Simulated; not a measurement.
**BGeNH (doublet): trial inputs and their diagnosis**

2 inputs are run for BGeNH (doublet) as typed; the log has to tell whether the result can be used and what must change.

Computed with an electronic-structure code, Gaussian basis. Level: the settings change from run to run.

18 further runs of the same task are left out: 7 that didn't finish, 11 set aside as unsound or not needed.

## (1) The system

The geometry is a PBE0/def2-TZVP stationary point (not a proven minimum). No spin-orbit coupling is included. 

4 atoms, charge 0, spin multiplicity 2.

Atoms are counted from 1 here; the program's logs count them from 0.

Bond lengths: Ge1–B2 2.032 Å, Ge1–H4 1.588 Å, B2–N3 1.314 Å. Angles: B2–Ge1–H4 89.3°, Ge1–B2–N3 176.5°.

## (2) Try 1

in.yaml

```yaml
crystal:
  periodic: [false, false, false]
  atoms:
    - {symbol: Ge, position_ang: [0.000000, -0.030376, 0.698274]}
    - {symbol: B, position_ang: [0.000000, 0.043546, -1.332114]}
    - {symbol: N, position_ang: [0.000000, 0.011842, -2.646111]}
    - {symbol: H, position_ang: [0.000000, 1.557476, 0.736277]}
basis:
  gaussian: {orbitals: cc-pVDZ, point_charges: [{charge: -1.00, position_ang: [3.459, 0.582, 0.814]}]}
magnetization: {spin_polarized: false, initial_magnetization: 1}
hamiltonian: {xc: pbe}
correlation: {active_space: {window: {electrons: 3, orbitals: 3}}}
accuracy: high
```

Launch:

```
$ dft run in.yaml --threads 1 --pin off --events-out ev --progress --plain --max-ram 2393MiB
```

The log of the run:

```text
Error: invalid value for `correlation.active_space`: it starts from restricted Hartree–Fock orbitals; set hamiltonian.xc: hf without magnetization.spin_polarized
```

Run time: 0.03 s. Hardware: 1 thread of Arm Neoverse V1, shared host.

Diagnosis: The run was refused. An active space is asked on a functional's orbitals. To mend it, start from Hartree-Fock.

## (3) Try 2

in.yaml

```yaml
crystal:
  periodic: [false, false, false]
  atoms:
    - {symbol: Ge, position_ang: [0.000000, -0.030376, 0.698274]}
    - {symbol: B, position_ang: [0.000000, 0.043546, -1.332114]}
    - {symbol: N, position_ang: [0.000000, 0.011842, -2.646111]}
    - {symbol: H, position_ang: [0.000000, 1.557476, 0.736277]}
basis:
  gaussian: {orbitals: cc-pVDZ}
magnetization: {spin_polarized: false, initial_magnetization: 1}
correlation: {active_space: {window: {electrons: 29, orbitals: 14}}}
```

The command is unchanged.

The log of the run:

```text
Functional definition: HF
  name "HF"
  cite "Fock, Z. Phys. 61, 126 (1930) doi:10.1007/BF01340294"
  parent pbe
  exchange = exact_x
  correlation = 0
640 factors; integrals over basis functions are off by at most 1.1e-3 eV
mean field evaluation 1: about -58627.1390 eV, gradient 5.1e1 eV
mean field evaluation 2: about -58627.2223 eV, gradient 5.1e1 eV
mean field evaluation 4: about -58635.2278 eV, gradient 1.7e1 eV
mean field evaluation 8: about -58636.8753 eV, gradient 4.3e0 eV
mean field evaluation 16: about -58639.0206 eV, gradient 9.8e-1 eV
mean field evaluation 32: about -58635.3410 eV, gradient 1.5e0 eV
mean field evaluation 64: about -58633.1368 eV, gradient 4.4e-2 eV
mean field evaluation 96: about -58633.6005 eV, gradient 3.2e0 eV
mean field evaluation 128: about -58638.2006 eV, gradient 7.9e0 eV
mean field evaluation 160: about -58638.7420 eV, gradient 2.8e-6 eV
mean field evaluation 192: about -58632.6062 eV, gradient 5.6e0 eV
mean field evaluation 224: about -58636.7622 eV, gradient 5.8e-1 eV
mean field evaluation 256: about -58636.8122 eV, gradient 1.3e0 eV
mean field -58639.03730883 eV, -2154.9448741324 hartree, gradient 3.7e-6 eV, S^2 0.750000; 18 other end points of the search recorded, 0 dependent functions left out
reference -58639.03730883 eV, -2154.9448741324 hartree; 23, 22 occupied and 37, 38 virtual orbitals, 640 factors
Error: 29 electrons in 14 orbitals form no window around the highest filled level of the reference
```

Run time: 7.5 s. Hardware: 1 thread of Arm Neoverse V1, shared host.

What is wrong: The run stopped with an error. The active window can't be built from these electrons and orbitals. Cure: choose counts that fit the spin, the electrons and the basis.

## (4) Summary

| try | level | ended | cause | time |
| --- | --- | --- | --- | --- |
| 1 | CASSCF(3,3)/cc-pVDZ | refused | an active space is asked on a functional's orbitals | 0.03 s |
| 2 | CASSCF(29,14)/cc-pVDZ | stopped by an error | the active window can't be built from these electrons and orbitals | 7.5 s |

1 refused, 1 stopped by an error.
